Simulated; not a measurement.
**GaH₆NSi: reading failed and doubtful runs**

3 inputs were typed for GaH₆NSi. Each is run as it stands; the log then has to tell whether the result can be used.

The runs use an electronic-structure code, Gaussian basis; the settings change from run to run.

## Step 1: The relaxed structure

The geometry comes from an earlier relaxation with PBE0-D4 in a triple-zeta def2 set; it is a stationary point, not always the lowest conformer.

SMILES `N[SiH2][GaH2]`, 9 atoms, charge 0, spin multiplicity 1.

Atoms are counted from 1 here; the program's logs count them from 0.

Bond lengths: N1–Si2 1.727 Å, N1–H4 1.007 Å, N1–H5 1.008 Å, Si2–Ga3 2.410 Å, Si2–H6 1.491 Å, Si2–H7 1.502 Å, Ga3–H8 1.578 Å, Ga3–H9 1.574 Å. Angles: Si2–N1–H4 119.3°, Si2–N1–H5 120.3°, H4–N1–H5 110.8°, N1–Si2–Ga3 109.2°, N1–Si2–H6 107.7°, N1–Si2–H7 115.1°, Ga3–Si2–H6 111.5°, Ga3–Si2–H7 108.3°, H6–Si2–H7 104.9°, Si2–Ga3–H8 121.0°, Si2–Ga3–H9 121.9°, H8–Ga3–H9 117.1°.

As a file:

```
atom    x (Å)    y (Å)    z (Å)
  N1  -0.9821   0.6319  -1.1859
 Si2   0.3948   0.6664  -0.1432
 Ga3   0.3270  -1.2433   1.3261
  H4  -1.2942  -0.2489  -1.5611
  H5  -1.1397   1.3773  -1.8458
  H6   0.3543   1.9464   0.6206
  H7   1.7237   0.6759  -0.8427
  H8  -0.5789  -2.4918   0.9944
  H9   1.1950  -1.3138   2.6374
```

## Step 2: Input 1

The input, in.yaml:

```yaml
crystal:
  periodic: [false, false, false]
  atoms:
    - {symbol: N, position_ang: [-0.982052, 0.631857, -1.185852]}
    - {symbol: Si, position_ang: [0.394797, 0.666430, -0.143159]}
    - {symbol: Ga, position_ang: [0.327025, -1.243278, 1.326138]}
    - {symbol: H, position_ang: [-1.294170, -0.248909, -1.561056]}
    - {symbol: H, position_ang: [-1.139668, 1.377281, -1.845788]}
    - {symbol: H, position_ang: [0.354279, 1.946369, 0.620623]}
    - {symbol: H, position_ang: [1.723691, 0.675899, -0.842721]}
    - {symbol: H, position_ang: [1.495019, -1.263835, 2.937421]}
    - {symbol: H, position_ang: [1.195019, -1.313835, 2.637421]}
basis:
  gaussian: {orbitals: x2c-TZVPPall}
hamiltonian: {xc: {name: CAM-B3LYP}}
scf: {lower_state_search: off}
output: {forces: true}
```

The run is started by

```
> dft run in.yaml --threads 2 --pin off --events-out ev --progress --plain --max-ram 4352MiB
```

The log of the run, shortened:

```text
Functional definition: CAM-B3LYP
  name "CAM-B3LYP"
  cite "Yanai, Tew & Handy, Chem. Phys. Lett. 393, 51 (2004) doi:10.1016/j.cplett.2004.06.011"
  cite "Iikura, Tsuneda, Yanai & Hirao, J. Chem. Phys. 115, 3540 (2001) doi:10.1063/1.1383587"
  cite "Becke, Phys. Rev. A 38, 3098 (1988) doi:10.1103/PhysRevA.38.3098"
  cite "Lee, Yang & Parr, Phys. Rev. B 37, 785 (1988) doi:10.1103/PhysRevB.37.785"
  cite "Vosko, Wilk & Nusair, Can. J. Phys. 58, 1200 (1980) doi:10.1139/p80-159"
[...]
  # Exact exchange under (alpha + beta erf(omega r))/r, Becke's under what is left of 1/r.
[...]
1211 factors; their error is unknown
312 factors; integrals over basis functions are off by at most 1.5e-5 eV
[...]
mean field -62375.63321723 eV, -2292.2622410105 hartree, gradient 6.2e-6 eV, S^2 0.000000; 0 other end points of the search recorded, 0 dependent functions left out
[...]
reference -62375.63334365 eV, -2292.2622456562 hartree; 29, 29 occupied and 176, 176 virtual orbitals, 1211 factors
Total energy: -62375.63334365 eV, -2292.2622456562 hartree
Relativity: scalar
Atom 0 at    -0.982052     0.631857    -1.185852 Å, force     0.012902    -0.233625     0.045500 eV/Å
Atom 1 at     0.394797     0.666430    -0.143159 Å, force     0.883287     1.275979     0.182253 eV/Å
Atom 2 at     0.327025    -1.243278     1.326138 Å, force    -3.178519    -1.762366    -2.983907 eV/Å
Atom 3 at    -1.294170    -0.248909    -1.561056 Å, force    -0.049281     0.044318    -0.039052 eV/Å
Atom 4 at    -1.139668     1.377281    -1.845788 Å, force    -0.001716    -0.057460     0.058748 eV/Å
Atom 5 at     0.354279     1.946369     0.620623 Å, force    -0.031863     0.129519    -0.250865 eV/Å
Atom 6 at     1.723691     0.675899    -0.842721 Å, force    -0.128260     0.107258    -0.146204 eV/Å
Atom 7 at     1.495019    -1.263835     2.937421 Å, force    28.635948     5.255572    28.465955 eV/Å
Atom 8 at     1.195019    -1.313835     2.637421 Å, force   -26.142497    -4.759196   -25.332428 eV/Å
Dipole moment:     0.158433    -0.018456     0.088630 e Å
Checks for a lower state left out: stability, starts, cluster_reference, orbital_swaps, neighbouring_geometries, increment
```

Run time: 4.8 s. Hardware: 2 threads of Arm Neoverse V2, shared host; peak memory 0.55 GiB.

**Diagnosis.** The run converged, but a converged run isn't a right one. One atom was put on top of another. The shortest distance is 0.43 Å (H8–H9), against 1.01 Å in the relaxed molecule. Its energy is no property of the relaxed molecule. Fix: restore the atom's position.

## Step 3: Input 2

The input, in.yaml:

```yaml
crystal:
  periodic: [true, true, true]
  atoms:
    - {symbol: N, position_ang: [-0.982052, 0.631857, -1.185852]}
    - {symbol: Si, position_ang: [0.394797, 0.666430, -0.143159]}
    - {symbol: Ga, position_ang: [0.327025, -1.243278, 1.326138]}
    - {symbol: H, position_ang: [-1.294170, -0.248909, -1.561056]}
    - {symbol: H, position_ang: [-1.139668, 1.377281, -1.845788]}
    - {symbol: H, position_ang: [0.354279, 1.946369, 0.620623]}
    - {symbol: H, position_ang: [1.723691, 0.675899, -0.842721]}
    - {symbol: H, position_ang: [-0.578922, -2.491823, 0.994405]}
    - {symbol: H, position_ang: [1.195019, -1.313835, 2.637421]}
basis:
  gaussian: {orbitals: pcseg-2, point_charges: [{charge: -1.00, position_ang: [5.810, -0.712, 0.414]}]}
magnetization: {spin_polarized: true, initial_magnetization: 2}
hamiltonian: {xc: {name: wB97X-V}}
accuracy: high
```

Same command.

The log of the run:

```text
Error: YAML parse error: error: line 2 column 3: crystal: missing field `lattice` (a structure is typed as `lattice` and `atoms`, a molecule's as `atoms` in Å alone, or read from a run's directory, `checkpoint`)
 --> <input>:2:3
  |
1 | crystal:
2 |   periodic: [true, true, true]
  |   ^ crystal: missing field `lattice` (a structure is typed as `lattice` and `atoms`, a molecule's as `atoms` in Å alone, or read from a run's directory, `checkpoint`)
3 |   atoms:
4 |     - {symbol: N, position_ang: [-0.982052, 0.631857, -1.185852]}
  |
```

Wall time 0.05 s (2 threads of Arm Neoverse V2, shared host).

**Diagnosis.** Refused before any calculation. The molecule is marked periodic without a cell. It also asks for charge 0 and multiplicity 3, another species or state than the molecule above. Fix: set periodic to false, or give a lattice, and remove the point charge, and set charge and spin to those of the species named.

## Step 4: Input 3

The input, in.yaml:

```yaml
crystal:
  periodic: [false, false, false]
  atoms:
    - {symbol: N, position_ang: [-0.983319, 0.662431, -1.229746]}
    - {symbol: Si, position_ang: [0.412423, 0.668093, -0.132640]}
    - {symbol: Ga, position_ang: [0.265133, -1.250700, 1.319869]}
    - {symbol: H, position_ang: [-1.288908, -0.264317, -1.509488]}
    - {symbol: H, position_ang: [-1.129871, 1.370230, -1.790944]}
    - {symbol: H, position_ang: [0.380697, 1.939162, 0.622253]}
    - {symbol: H, position_ang: [1.689665, 0.662303, -0.849690]}
    - {symbol: H, position_ang: [-0.608043, -2.501800, 1.022895]}
    - {symbol: H, position_ang: [1.253818, -1.302209, 2.668912]}
basis:
  gaussian: {orbitals: cc-pVTZ-PP}
hamiltonian: {xc: {name: B2GP-PLYP}}
output: {forces: true}
```

The command is unchanged.

The log of the run:

```text
Functional definition: B2GP-PLYP
  name "B2GP-PLYP"
  cite "Karton, Tarnopolsky, Lamère, Schatz & Martin, J. Phys. Chem. A 112, 12868 (2008) doi:10.1021/jp801805p"
  cite "Becke, Phys. Rev. A 38, 3098 (1988) doi:10.1103/PhysRevA.38.3098"
  cite "Lee, Yang & Parr, Phys. Rev. B 37, 785 (1988) doi:10.1103/PhysRevB.37.785"
  parameter a = 0.65
  parameter c = 0.36
  exchange = (1 - a)*b88_x + a*exact_x
  correlation = (1 - c)*lyp_c + c*(mp2_os + mp2_ss)
Error: <dir> the basis set cc-pVTZ-PP has no functions for N
```

Run time: 0.05 s. Hardware: 2 threads of Arm Neoverse V2, shared host.

Diagnosis: Refused before any calculation. The basis set is misnamed or doesn't suit the job. Its coordinates are also moved off the relaxed structure. Fix: name an orbital basis set that the library holds for every element here.

## Step 5: Summary

```
input                   level      ended                                              cause    time
    1  CAM-B3LYP/x2c-TZVPPall  converged                 one atom was put on top of another   4.8 s
    2         wB97X-V/pcseg-2    refused     the molecule is marked periodic without a cell  0.05 s
    3    B2GP-PLYP/cc-pVTZ-PP    refused  the basis set is misnamed or doesn't suit the job  0.05 s
```

In words: 1 converged, 2 refused. A refusal costs next to no computing time. The dangerous case is the input that converges on a wrong geometry, charge, spin, basis or grid: often only a look at the input shows it.
